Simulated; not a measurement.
# SiBBr: one candidate of a structure search, part 2 of 4

Where does this trial cell of SiBBr go when cell and atoms are let free, and does the end survive a random kick?

DFT PBE, scalar-relativistic, plane waves, PAW.

**4. Final relaxation**

The end of the coarse run is made exact in the group found at a tolerance of 0.06 Å and reduced to its primitive cell.

File input.yaml:

```yaml
crystal:
  lattice:
    - [3.5208359085, 0.0, 0.0]
    - [-1.7604179543, 3.0491333393, 0.0]
    - [0.0, 0.0, 10.0647185856]
  atoms:
    - { symbol: Si, position: [0.3333333333, 0.6666666667, 0.0978457056] }
    - { symbol: Si, position: [0.6666666667, 0.3333333333, 0.9021542944] }
    - { symbol: B, position: [0.3333333333, 0.6666666667, 0.8636312878] }
    - { symbol: B, position: [0.6666666667, 0.3333333333, 0.1363687122] }
    - { symbol: Br, position: [0.6666666667, 0.3333333333, 0.3415244531] }
    - { symbol: Br, position: [0.3333333333, 0.6666666667, 0.6584755469] }
basis:
  ecutwfc: 420
kpoints:
  mp_grid: { grid: [12, 12, 4] }
hamiltonian:
  xc: pbe
scf:
  occupations: { method: gaussian, width: 0.1 }
output:
  forces: true
  stress: true
  eigenvalues: true
  write_density: true
  write_potential: true
  elf: true
  volumetric_format: npy
relax:
  adjacent_minimum: "off"
  f_tol: 0.01
  max_steps: 80
  cell: { stress_tol: 0.05 }
```

Run with:

```sh
> dft run input.yaml --threads 1 --pin off --max-ram 2048MiB --backend cpu --events-out ev --progress --plain --runs-dir out
```

Output:

```text
Warning: RAYON_NUM_THREADS=1 ignored (pool sized by the plan → 1); use --threads N
[... 10 set-up lines as earlier in the session ...]
Crystal: 6 atoms, lattice volume = 108.050 Å³
Basis set: ecut = 420 eV, 2091 PW (Γ), exchange–correlation on 48×48×144 points (8 copies of the dense FFT grid, shifted against one another)
Bands: 20, of which v1, the nominal top of the filled ones, is band 14 counted from 1 (13 counted from 0)
[... 1 set-up line as earlier in the session ...]
Space group: P-3m1 (ITA 164), of the structure as read, at distance tolerance 4.8e-5 Å
k-points: 69 of 576
[... 10 set-up lines as earlier in the session ...]
SCF iter   1: F=—  HF=-7148.735611 eV  |F-HF|=—  |Δ(HF+E_count)|=         —  Δρ=5.63e-3  dr2=2.25e-1  ethr=1.77e-3  ⟨swp⟩=8.0  Hψ=8978  notcnv=0
preconditioner: auto → Kerker (q_TF=auto, 2.178 Å⁻¹)  [metal: Δε(μ)=0.020 eV  Ē_g=9.731 eV  σ=0.100 eV  W_gap=0.11  n_scr=24 (ndim 8)  ℏωp=18.9 eV  f_vac=0.004  D(μ)=1.84/eV (n_scr^D=4)]
SCF iter   2: F=—  HF=-7148.715953 eV  |F-HF|=—  |Δ(HF+E_count)|=   1.97e-2  Δρ=3.00e-3  dr2=8.33e-2  ethr=8.04e-4  ⟨swp⟩=1.0  Hψ=1932  notcnv=0
SCF iter   3: F=—  HF=-7148.705723 eV  |F-HF|=—  |Δ(HF+E_count)|=   1.02e-2  Δρ=9.42e-4  dr2=5.95e-3  ethr=2.97e-4  ⟨swp⟩=1.9  Hψ=1638  notcnv=0
SCF iter   4: F=—  HF=-7148.705228 eV  |F-HF|=—  |Δ(HF+E_count)|=   4.95e-4  Δρ=4.21e-4  dr2=4.05e-4  ethr=2.13e-5  ⟨swp⟩=2.3  Hψ=1970  notcnv=0
SCF iter   5: F=—  HF=-7148.705189 eV  |F-HF|=—  |Δ(HF+E_count)|=   3.93e-5  Δρ=1.47e-4  dr2=8.01e-5  ethr=1.45e-6  ⟨swp⟩=2.3  Hψ=2180  notcnv=0
SCF iter   6: F=—  HF=-7148.705277 eV  |F-HF|=—  |Δ(HF+E_count)|=   8.77e-5  Δρ=4.85e-5  dr2=9.61e-6  ethr=2.86e-7  ⟨swp⟩=2.8  Hψ=2298  notcnv=0  defer=61
SCF iter   7: F=—  HF=-7148.705280 eV  |F-HF|=—  |Δ(HF+E_count)|=   3.68e-6  Δρ=1.79e-5  dr2=1.58e-6  ethr=3.43e-8  ⟨swp⟩=2.3  Hψ=1933  notcnv=0  defer=66
SCF iter   8: F=—  HF=-7148.705281 eV  |F-HF|=—  |Δ(HF+E_count)|=   5.94e-7  Δρ=6.30e-6  dr2=1.02e-7  ethr=5.64e-9  ⟨swp⟩=2.1  Hψ=2052  notcnv=0  defer=69
SCF iter   9: F=-7148.705281 eV  HF=-7148.705281 eV  |F-HF|=2.28e-9  |Δ(HF+E_count)|=   6.26e-8  Δρ=1.31e-6  dr2=2.33e-9  ethr=3.57e-10  ⟨swp⟩=16.0  Hψ=11793  notcnv=0
SCF 1 converged in 9 iterations: F = -7148.705281 eV  dr2 = 2.33e-9
relax step   1: F+E_penalty+E_count = -7148.70528115 eV  Δ(F+E_penalty+E_count) = +0.000e0 eV  max|allowed force component| = 3.077e-2 eV/Å  Δτ_max = 0.0000 Å  P = +0.312 GPa  Ω = 108.050 Å³  (9 SCF iters, dr2 threshold 1.00e-7 eV, accepted)
Crystal: 6 atoms, lattice volume = 109.429 Å³
Basis set: ecut = 420 eV, 2115 PW (Γ), exchange–correlation on 48×48×144 points (8 copies of the dense FFT grid, shifted against one another)
[... 2 set-up lines as earlier in the session ...]
iter 1 solved again at ethr=1.33e-4 eV; its pass at ethr=3.10e-3 eV (dr2=3.72e-2 eV) is discarded
SCF iter   1: F=—  HF=-7148.713192 eV  |F-HF|=—  |Δ(HF+E_count)|=         —  Δρ=3.15e-3  dr2=3.77e-2  ethr=1.33e-4  ⟨swp⟩=1.0  Hψ=8238  notcnv=0
preconditioner: auto → Kerker (q_TF=auto, 2.174 Å⁻¹)  [metal: Δε(μ)=0.019 eV  Ē_g=9.663 eV  σ=0.100 eV  W_gap=0.11  n_scr=24 (ndim 8)  ℏωp=18.8 eV  f_vac=0.007  D(μ)=2.36/eV (n_scr^D=6)]
SCF iter   2: F=—  HF=-7148.709366 eV  |F-HF|=—  |Δ(HF+E_count)|=   3.83e-3  Δρ=1.77e-3  dr2=1.63e-2  ethr=1.33e-4  ⟨swp⟩=1.2  Hψ=1396  notcnv=0
SCF iter   3: F=—  HF=-7148.706819 eV  |F-HF|=—  |Δ(HF+E_count)|=   2.55e-3  Δρ=4.36e-4  dr2=2.10e-3  ethr=5.81e-5  ⟨swp⟩=1.9  Hψ=1547  notcnv=0
SCF iter   4: F=—  HF=-7148.706543 eV  |F-HF|=—  |Δ(HF+E_count)|=   2.76e-4  Δρ=2.14e-4  dr2=2.96e-4  ethr=7.50e-6  ⟨swp⟩=2.4  Hψ=1915  notcnv=0
SCF iter   5: F=—  HF=-7148.706622 eV  |F-HF|=—  |Δ(HF+E_count)|=   7.81e-5  Δρ=6.15e-5  dr2=8.79e-6  ethr=1.06e-6  ⟨swp⟩=2.4  Hψ=2035  notcnv=0
SCF iter   6: F=—  HF=-7148.706632 eV  |F-HF|=—  |Δ(HF+E_count)|=   1.00e-5  Δρ=2.18e-5  dr2=1.20e-6  ethr=3.14e-8  ⟨swp⟩=2.1  Hψ=2235  notcnv=0
SCF iter   7: F=-7148.706634 eV  HF=-7148.706633 eV  |F-HF|=8.32e-8  |Δ(HF+E_count)|=   1.86e-6  Δρ=5.61e-6  dr2=6.54e-8  ethr=1.34e-9  ⟨swp⟩=13.8  Hψ=13252  notcnv=0
SCF 2 converged in 7 iterations: F = -7148.706634 eV  dr2 = 6.54e-8
relax step   2: F+E_penalty+E_count = -7148.70663358 eV  Δ(F+E_penalty+E_count) = -1.352e-3 eV  max|allowed force component| = 2.667e-2 eV/Å  Δτ_max = 0.0373 Å  P = +0.161 GPa  Ω = 109.429 Å³  energy of the carried Pulay correction = -4.870e-4 eV  (7 SCF iters, dr2 threshold 3.75e-7 eV, accepted)
Crystal: 6 atoms, lattice volume = 109.862 Å³
Basis set: ecut = 420 eV, 2129 PW (Γ), exchange–correlation on 48×48×144 points (8 copies of the dense FFT grid, shifted against one another)
iter 1 solved again at ethr=1.54e-5 eV; its pass at ethr=3.10e-3 eV (dr2=4.32e-3 eV) is discarded
SCF iter   1: F=—  HF=-7148.707452 eV  |F-HF|=—  |Δ(HF+E_count)|=         —  Δρ=8.02e-4  dr2=4.44e-3  ethr=1.54e-5  ⟨swp⟩=1.9  Hψ=7891  notcnv=0
preconditioner: auto → Kerker (q_TF=auto, 2.172 Å⁻¹)  [metal: Δε(μ)=0.007 eV  Ē_g=9.631 eV  σ=0.100 eV  W_gap=0.04  n_scr=24 (ndim 8)  ℏωp=18.7 eV  f_vac=0.008  D(μ)=2.41/eV (n_scr^D=6)]
SCF iter   2: F=—  HF=-7148.707098 eV  |F-HF|=—  |Δ(HF+E_count)|=   3.54e-4  Δρ=4.34e-4  dr2=1.87e-3  ethr=1.54e-5  ⟨swp⟩=1.0  Hψ=1380  notcnv=0
SCF iter   3: F=—  HF=-7148.706854 eV  |F-HF|=—  |Δ(HF+E_count)|=   2.44e-4  Δρ=1.38e-4  dr2=2.31e-4  ethr=6.68e-6  ⟨swp⟩=1.8  Hψ=1443  notcnv=0
SCF iter   4: F=—  HF=-7148.706877 eV  |F-HF|=—  |Δ(HF+E_count)|=   2.38e-5  Δρ=6.48e-5  dr2=2.09e-5  ethr=8.26e-7  ⟨swp⟩=2.3  Hψ=2027  notcnv=0
SCF iter   5: F=—  HF=-7148.706880 eV  |F-HF|=—  |Δ(HF+E_count)|=   2.82e-6  Δρ=2.19e-5  dr2=9.39e-7  ethr=7.47e-8  ⟨swp⟩=2.5  Hψ=2268  notcnv=0
SCF iter   6: F=-7148.706881 eV  HF=-7148.706881 eV  |F-HF|=7.45e-8  |Δ(HF+E_count)|=   1.16e-6  Δρ=6.51e-6  dr2=1.47e-7  ethr=1.14e-9  ⟨swp⟩=13.1  Hψ=12965  notcnv=0
SCF 3 converged in 6 iterations: F = -7148.706881 eV  dr2 = 1.47e-7
relax step   3: F+E_penalty+E_count = -7148.70688149 eV  Δ(F+E_penalty+E_count) = -2.479e-4 eV  max|allowed force component| = 1.039e-2 eV/Å  Δτ_max = 0.0079 Å  P = +0.030 GPa  Ω = 109.862 Å³  energy of the carried Pulay correction = -6.386e-4 eV  (6 SCF iters, dr2 threshold 3.19e-7 eV, accepted)
[... 11 lines left out ...]
relax step   4: F+E_penalty+E_count = -7148.70687801 eV  Δ(F+E_penalty+E_count) = +3.481e-6 eV  max|allowed force component| = 9.786e-3 eV/Å  Δτ_max = 0.0062 Å  P = -0.000 GPa  Ω = 110.120 Å³  energy of the carried Pulay correction = -7.286e-4 eV  (7 SCF iters, dr2 threshold 3.13e-8 eV, accepted)
[... 11 lines left out ...]
relax step   5: F+E_penalty+E_count = -7148.70768445 eV  Δ(F+E_penalty+E_count) = -8.064e-4 eV  max|allowed force component| = 9.843e-3 eV/Å  Δτ_max = 0.0000 Å  P = +0.008 GPa  Ω = 110.120 Å³  stress off target by 5.48e-2 GPa  SCF on the basis re-selected at this cell (its energy is not comparable with the rows above)  (6 SCF iters)
[... 12 lines left out ...]
relax step   6: F+E_penalty+E_count = -7148.70772486 eV  Δ(F+E_penalty+E_count) = -4.040e-5 eV  max|allowed force component| = 4.372e-3 eV/Å  Δτ_max = 0.0028 Å  P = +0.005 GPa  Ω = 110.212 Å³  energy of the carried Pulay correction = -3.278e-5 eV  (7 SCF iters, dr2 threshold 7.51e-9 eV, accepted)
iter 1 solved again at ethr=5.52e-6 eV; its pass at ethr=3.10e-3 eV (dr2=1.55e-3 eV) is discarded
SCF iter   1: F=—  HF=-7148.707698 eV  |F-HF|=—  |Δ(HF+E_count)|=         —  Δρ=1.32e-5  dr2=1.31e-7  ethr=5.52e-6  ⟨swp⟩=3.1  Hψ=12024  notcnv=0
eigensolver tolerance schedule: the retry pair's looser diagonalisation over-reported the residual by 11805.13 of it (diagonalisation noise at an unbounded share of the residual, at the tolerance the schedule requests for it); recorded, not acted on — ethr = c·dr2/N_el stays at c = 1.0e-1
preconditioner: auto → Kerker (q_TF=auto, 2.171 Å⁻¹)  [metal: Δε(μ)=0.009 eV  Ē_g=9.608 eV  σ=0.100 eV  W_gap=0.05  n_scr=24 (ndim 8)  ℏωp=18.7 eV  f_vac=0.009  D(μ)=2.42/eV (n_scr^D=6)]
SCF iter   2: F=—  HF=-7148.707755 eV  |F-HF|=—  |Δ(HF+E_count)|=   5.70e-5  Δρ=6.51e-6  dr2=3.46e-8  ethr=4.68e-10  ⟨swp⟩=4.0  Hψ=4030  notcnv=0
SCF iter   3: F=—  HF=-7148.707755 eV  |F-HF|=—  |Δ(HF+E_count)|=  9.96e-10  Δρ=4.47e-6  dr2=1.54e-8  ethr=1.23e-10  ⟨swp⟩=1.0  Hψ=1382  notcnv=0
SCF iter   4: F=—  HF=-7148.707755 eV  |F-HF|=—  |Δ(HF+E_count)|=   6.37e-9  Δρ=9.57e-7  dr2=7.76e-10  ethr=5.50e-11  ⟨swp⟩=2.8  Hψ=2518  notcnv=0
SCF iter   5: F=—  HF=-7148.707755 eV  |F-HF|=—  |Δ(HF+E_count)|=  6.08e-10  Δρ=9.06e-7  dr2=5.55e-10  ethr=2.77e-12  ⟨swp⟩=2.2  Hψ=2482  notcnv=0
SCF iter   6: F=—  HF=-7148.707755 eV  |F-HF|=—  |Δ(HF+E_count)|=  2.00e-11  Δρ=6.28e-7  dr2=3.16e-10  ethr=1.98e-12  ⟨swp⟩=1.0  Hψ=1380  notcnv=0
SCF iter   7: F=—  HF=-7148.707755 eV  |F-HF|=—  |Δ(HF+E_count)|=  5.82e-11  Δρ=3.74e-7  dr2=1.15e-10  ethr=1.13e-12  ⟨swp⟩=1.0  Hψ=1397  notcnv=0
SCF iter   8: F=-7148.707755 eV  HF=-7148.707755 eV  |F-HF|=1.36e-11  |Δ(HF+E_count)|=  2.64e-11  Δρ=1.39e-7  dr2=1.46e-11  ethr=1.00e-12  ⟨swp⟩=7.1  Hψ=7176  notcnv=0
SCF 7 converged in 8 iterations: F = -7148.707755 eV  dr2 = 1.46e-11
relax step   7: F+E_penalty+E_count = -7148.70775499 eV  Δ(F+E_penalty+E_count) = -3.013e-5 eV  max|allowed force component| = 4.370e-3 eV/Å  Δτ_max = 0.0000 Å  P = +0.005 GPa  Ω = 110.212 Å³  stress off target by 2.72e-2 GPa  SCF on the basis re-selected at this cell (its energy is not comparable with the rows above)  (8 SCF iters)
basis re-selected at this cell: Δ(F+E_penalty+E_count) = -3.013e-5 eV, ΔP = +0.000 GPa vs the last step (what re-selecting the basis moved, of the pressure what is left beyond the Pulay correction that the steps carried, after the strain that the cell walked since its last selection, with what the two solves' SCF thresholds leave and, on support functions, any second-order correction that the steps lacked; it is no measure of the basis error at this ecutwfc). This SCF's stress stands 2.72e-2 GPa from its target on what of the cell is left free (relax.cell.stress_tol is 5.00e-2 GPa) and its largest allowed force component is 4.37e-3 eV/Å (relax.f_tol is 1.00e-2 eV/Å): within both
SCF converged after 8 iterations
Free energy (F): -7148.707755 eV
Harris-Foulkes:  -7148.707755 eV  (|F-HF|=1.36e-11)
Internal energy: -7148.695645 eV  (E = F + TS)
E sigma→0 (E₀):  -7148.701700 eV
Entropy (-TS):   -0.012110 eV (-2.018 meV/atom)
Fermi energy:    6.177249 eV
--- Per-component energies (eV) ---
  E_band       = -7.339879
  E_kinetic    = 441.969194
  E_local      = -583.264444  (includes V_loc(G=0)·N_el)
  E_nonlocal   = 214.488144
  E_hartree    = 163.481581
  E_xc         = -701.580591
  E_vxc        = -374.340843  (∫ρ·V_xc dr)
  E_paw        = -5675.629755  (= ΣΔE_a)
  E_vpaw       = -33.155108  (= ΣTr[D̂ρ^β])
  E_aug_tail   = 0.000007  (compensation charges beyond the density's cutoff)
  E_ewald      = -1008.159780
  E_smearing   = -0.012110  (= −TS)
  E_closure    = 0.000000  (closes the sum)
  Σ components = -7148.707755   (vs F -7148.707755, Δ=0.00e0)
--- Forces (eV/Å), atoms counted from 1 ---
  atom   1  Si     0.00000000    -0.00000000     0.00437024
  atom   2  Si    -0.00000000     0.00000000    -0.00437024
  atom   3  B      0.00000000    -0.00000000     0.00384318
  atom   4  B     -0.00000000     0.00000000    -0.00384318
  atom   5  Br     0.00000000    -0.00000000     0.00231258
  atom   6  Br    -0.00000000     0.00000000    -0.00231258
  max |Σ_I F_I| component: 7.86e-17 eV/Å
--- Stress (GPa, compression-positive) ---
       -0.006159      -0.000000       0.000000
       -0.000000      -0.006159       0.000000
        0.000000       0.000000       0.027216
  P = ⅓ Tr σ = 0.0050 GPa (0.050 kbar)
--- Band table (eV; the first three rows and the last of 69) ---
  k-point 0: bands = ["-10.0254", "-9.8489", "-6.9733", "-3.9181", "-0.7132", "2.2571", "3.5683", "3.5683", "4.2348", "4.2348", "5.1526", "5.4659", "5.4659", "6.5130", "6.5130", "6.6783", "9.4067", "9.4067", "10.1538", "10.5901"]
  k-point 1: bands = ["-10.0058", "-9.8724", "-6.9550", "-3.9823", "-0.4909", "1.8569", "3.5754", "3.5754", "4.2146", "4.2146", "5.4996", "5.4996", "5.5719", "6.4890", "6.4890", "6.6629", "9.4059", "9.4059", "10.0783", "10.5866"]
  k-point 2: bands = ["-9.9747", "-9.9074", "-6.9364", "-4.0438", "-0.2103", "1.4402", "3.5827", "3.5827", "4.1945", "4.1945", "5.5341", "5.5341", "5.9983", "6.4637", "6.4637", "6.6259", "9.4052", "9.4052", "9.9473", "10.3939"]
  k-point 68: bands = ["-9.1160", "-9.1160", "-3.3827", "-3.3827", "-0.9832", "-0.9832", "-0.2497", "1.1158", "1.3300", "1.3300", "2.9260", "3.3725", "3.3725", "3.6433", "7.3838", "7.3838", "10.1090", "11.7297", "11.7297", "12.8369"]
--- Relaxed structure (5 steps of the walk, 5 accepted, 2 SCFs on fresh bases) ---
  F+E_penalty+E_count = -7148.70775499 eV   max|allowed force component| = 4.370e-3 eV/Å   (the final SCF, on the basis selected at the relaxed cell)
  cell:  # Å, volume = 110.2124 Å³
    - [3.526635305973382, 2.891514397716513e-11, 1.1928761961949422e-18]
    - [-1.7633176530117323, 3.054155764841598, -2.3857523923560485e-18]
    - [3.4099752258784105e-18, -5.906250343548963e-18, 10.232426291844579]
  atoms:
    - { symbol: Si, position: [0.33333333333333337, 0.6666666666666667, 0.09720703402787886] }
    - { symbol: Si, position: [0.6666666666666666, 0.33333333333333337, 0.9027929659721211] }
    - { symbol: B, position: [0.33333333333333337, 0.6666666666666667, 0.8655498288737512] }
    - { symbol: B, position: [0.6666666666666666, 0.33333333333333337, 0.1344501711262489] }
    - { symbol: Br, position: [0.6666666666666666, 0.33333333333333337, 0.33628811701573225] }
    - { symbol: Br, position: [0.33333333333333337, 0.6666666666666667, 0.6637118829842676] }
```

It took 76 s on 1 thread of Arm Neoverse V1, shared host; peak memory 0.44 GiB.

Step by step:

```
step  energy from step 1 (eV/cell)  largest force component (eV/Å)  pressure (GPa)  volume (Å³)
   1                        0.0000                          0.0308            0.31       108.05
   2                       -0.0014                          0.0267            0.16       109.43
   3                       -0.0016                          0.0104            0.03       109.86
   4                       -0.0016                          0.0098            0.00       110.12
   5                       -0.0024                          0.0098            0.01       110.12
   6                       -0.0024                          0.0044            0.00       110.21
   7                       -0.0025                          0.0044            0.00       110.21
```

Step 1 is the start. Steps 5, 7 each repeat the geometry before them on a plane-wave basis chosen anew, so the energy can jump there without any move.

|  | before | after | change |
| --- | --- | --- | --- |
| a (Å) | 3.521 | 3.527 | +0.2 % |
| b (Å) | 3.521 | 3.527 | +0.2 % |
| c (Å) | 10.065 | 10.232 | +1.7 % |
| volume (Å³/atom) | 18.01 | 18.37 | +2.0 % |
| shortest distance (Å) | 2.065 | 2.065 | 0.0 % |
| space group (0.01 Å) | P-3m1 | P-3m1 | same |

Forces and stress were held to the start's 12 operations: a distortion of lower symmetry was not tested.

Density in a lattice plane of the grid's cell (edges 3.53 and 10.23 Å, at 0.333 of the third edge), which holds Si and B and Br.

Values in e/Å³, 12 rows by 6 columns:
```
0.33 0.23 0.33 0.37 0.07 0.37
0.25 0.21 0.25 0.31 0.25 0.31
0.14 0.20 0.14 0.08 0.06 0.08
0.33 0.56 0.33 0.09 0.04 0.09
0.12 0.19 0.12 0.04 0.02 0.04
0.02 0.02 0.02 0.03 0.04 0.03
0.12 0.04 0.12 0.53 0.81 0.53
0.33 0.08 0.33 1.23 0.10 1.23
0.14 0.06 0.15 0.56 0.95 0.56
0.25 0.17 0.25 0.55 0.51 0.55
0.33 0.25 0.33 0.54 0.58 0.54
0.16 0.13 0.16 0.26 0.32 0.25
```
Columns run along the first of these edges and rows up along the second, over one cell in 6 and 12 even steps from the bottom left corner. Atoms in the plane (fractional): Si at (0.67, 0.90), B at (0.67, 0.13), Br at (0.67, 0.34).

ELF in the same plane.

Ten even steps from ' ' (0.01) to '@' (0.89):
```
**====**++::--**
@@**##@@**++==%%
%%++**%%##--==%%
--::::--==------
::====::      ..
##@@%%**..    --
@@@@@@%%::    ==
##@@%%**..    --
::==--..        
                
::    ==**####**
##  ::%%@@##%%@@
@@..--@@%%  ..@@
##..::%%%%..--@@
::    ==##%%%%**
--..::--**##**++
%%++**%%**  ..##
@@**##@@%%..--%%
**====**********
::::::--==**++==
```
Columns run along the first of these edges and rows up along the second, over one cell in 8 and 20 even steps from the bottom left corner. Atoms in the plane (fractional): Si at (0.67, 0.90), B at (0.67, 0.13), Br at (0.67, 0.34).

Both are smooth fields of the valence electrons: close to the nuclei they are not physical.

Outside the cores ELF peaks at 0.95 on the Si–B line, 1.0 Å from Si; 0.92 beside Br, off the lines to its neighbours, 0.9 Å from Br; 0.81 in the shell around Br, 0.9 Å from Br.

**5. Changed: ecutwfc 800 eV, ecutrho_ratio 6**

File input.yaml:

```yaml
crystal:
  lattice:
    - [3.526635306, 0.0, 0.0]
    - [-1.763317653, 3.0541557648, 0.0]
    - [0.0, 0.0, 10.2324262918]
  atoms:
    - { symbol: Si, position: [0.3333333333, 0.6666666667, 0.097207034] }
    - { symbol: Si, position: [0.6666666667, 0.3333333333, 0.902792966] }
    - { symbol: B, position: [0.3333333333, 0.6666666667, 0.8655498289] }
    - { symbol: B, position: [0.6666666667, 0.3333333333, 0.1344501711] }
    - { symbol: Br, position: [0.6666666667, 0.3333333333, 0.336288117] }
    - { symbol: Br, position: [0.3333333333, 0.6666666667, 0.663711883] }
basis:
  ecutwfc: "800 eV"
  ecutrho_ratio: 6
kpoints:
  mp_grid: { grid: [12, 12, 4] }
hamiltonian:
  xc: pbe
scf:
  occupations: { method: gaussian, width: 0.1 }
output:
  forces: true
  eigenvalues: true
  stress: true
```

Run with:

```sh
> dft run input.yaml --threads 1 --pin off --max-ram 2048MiB --backend cpu --events-out ev --progress --plain --runs-dir out
```

Output (excerpt; [...] marks lines left out):

```text
Warning: RAYON_NUM_THREADS=1 ignored (pool sized by the plan → 1); use --threads N
[...]
[... 5 set-up lines as earlier in the session ...]
[...]
Crystal: 6 atoms, lattice volume = 110.212 Å³
[...]
  atom   6  Br     0.00000000     0.00000000    -0.00130763
[...]
--- Stress (GPa, compression-positive) ---
       -0.009811       0.000000      -0.000000
        0.000000      -0.009811      -0.000000
       -0.000000      -0.000000       0.023330
  P = ⅓ Tr σ = 0.0012 GPa (0.012 kbar)
--- Band table (eV; the first three rows and the last of 69) ---
  k-point 0: bands = ["-10.0258", "-9.8494", "-6.9733", "-3.9180", "-0.7133", "2.2570", "3.5681", "3.5681", "4.2346", "4.2346", "5.1525", "5.4657", "5.4657", "6.5127", "6.5127", "6.6783", "9.4066", "9.4066", "10.1540", "10.5898"]
[...]
```

It took 23 s on 1 thread of Arm Neoverse V1, shared host; peak memory 0.71 GiB.

```
    run     ending  energy change  pressure (GPa)  gap (eV)  force (eV/Å)  cycles  time
 step 4  converged              0             0.0      0.00          0.00       -  76 s
variant  converged  -0.9 meV/atom             0.0      0.00          0.00       9  23 s
```

Changing the cutoff and numerical grids moves the energy by -0.9 meV/atom.

**6. Reference for the kick test**

File input.yaml:

```yaml
crystal:
  lattice:
    - [3.526635306, 0.0, 0.0]
    - [-1.0e-10, 6.1083115297, 0.0]
    - [0.0, 0.0, 10.2324262918]
  atoms:
    - { symbol: Si, position: [1.0, 0.3333333333, 0.097207034] }
    - { symbol: Si, position: [0.5, 0.8333333333, 0.097207034] }
    - { symbol: Si, position: [0.5, 0.1666666667, 0.902792966] }
    - { symbol: Si, position: [1.0, 0.6666666667, 0.902792966] }
    - { symbol: B, position: [1.0, 0.3333333333, 0.8655498289] }
    - { symbol: B, position: [0.5, 0.8333333333, 0.8655498289] }
    - { symbol: B, position: [0.5, 0.1666666667, 0.1344501711] }
    - { symbol: B, position: [1.0, 0.6666666667, 0.1344501711] }
    - { symbol: Br, position: [0.5, 0.1666666667, 0.336288117] }
    - { symbol: Br, position: [1.0, 0.6666666667, 0.336288117] }
    - { symbol: Br, position: [1.0, 0.3333333333, 0.663711883] }
    - { symbol: Br, position: [0.5, 0.8333333333, 0.663711883] }
basis:
  ecutwfc: 420
kpoints:
  mp_grid: { grid: [6, 4, 2] }
hamiltonian:
  xc: pbe
scf:
  occupations: { method: gaussian, width: 0.2 }
  lower_state_search: "off"
output:
  forces: true
  stress: true
  eigenvalues: true
```

Run with:

```sh
> dft run input.yaml --threads 1 --pin off --max-ram 2048MiB --backend cpu --events-out ev --progress --plain --runs-dir out
```

Output (excerpt; [...] marks lines left out):

```text
[...]
SCF converged after 9 iterations
Free energy (F): -14297.473129 eV
[...]
E sigma→0 (E₀):  -14297.441834 eV
Entropy (-TS):   -0.062589 eV (-5.216 meV/atom)
Fermi energy:    6.130031 eV
[...]
--- Forces (eV/Å), atoms counted from 1 ---
  atom   1  Si    -0.00000000     0.00402315    -0.01895110
  atom   2  Si    -0.00000000     0.00402315    -0.01895110
  atom   3  Si     0.00000000    -0.00402315     0.01895110
[...]
  atom   5  B     -0.00000000     0.00236933     0.02422009
  atom   6  B     -0.00000000     0.00236933     0.02422009
  atom   7  B      0.00000000    -0.00236933    -0.02422009
  atom   8  B      0.00000000    -0.00236933    -0.02422009
[...]
--- Stress (GPa, compression-positive) ---
       -0.115367       0.000000      -0.000000
        0.000000      -0.132906       0.007291
       -0.000000       0.007292       0.032826
  P = ⅓ Tr σ = -0.0718 GPa (-0.718 kbar)
--- Band table (eV; the first three rows and the last of 24) ---
[...]
```

Run time: 14 s. Hardware: 1 thread of Arm Neoverse V1, shared host; peak memory 0.5 GiB.

The cell holds 12 atoms, 2 times the relaxed one.

(Part 2 of 4 ends here.)
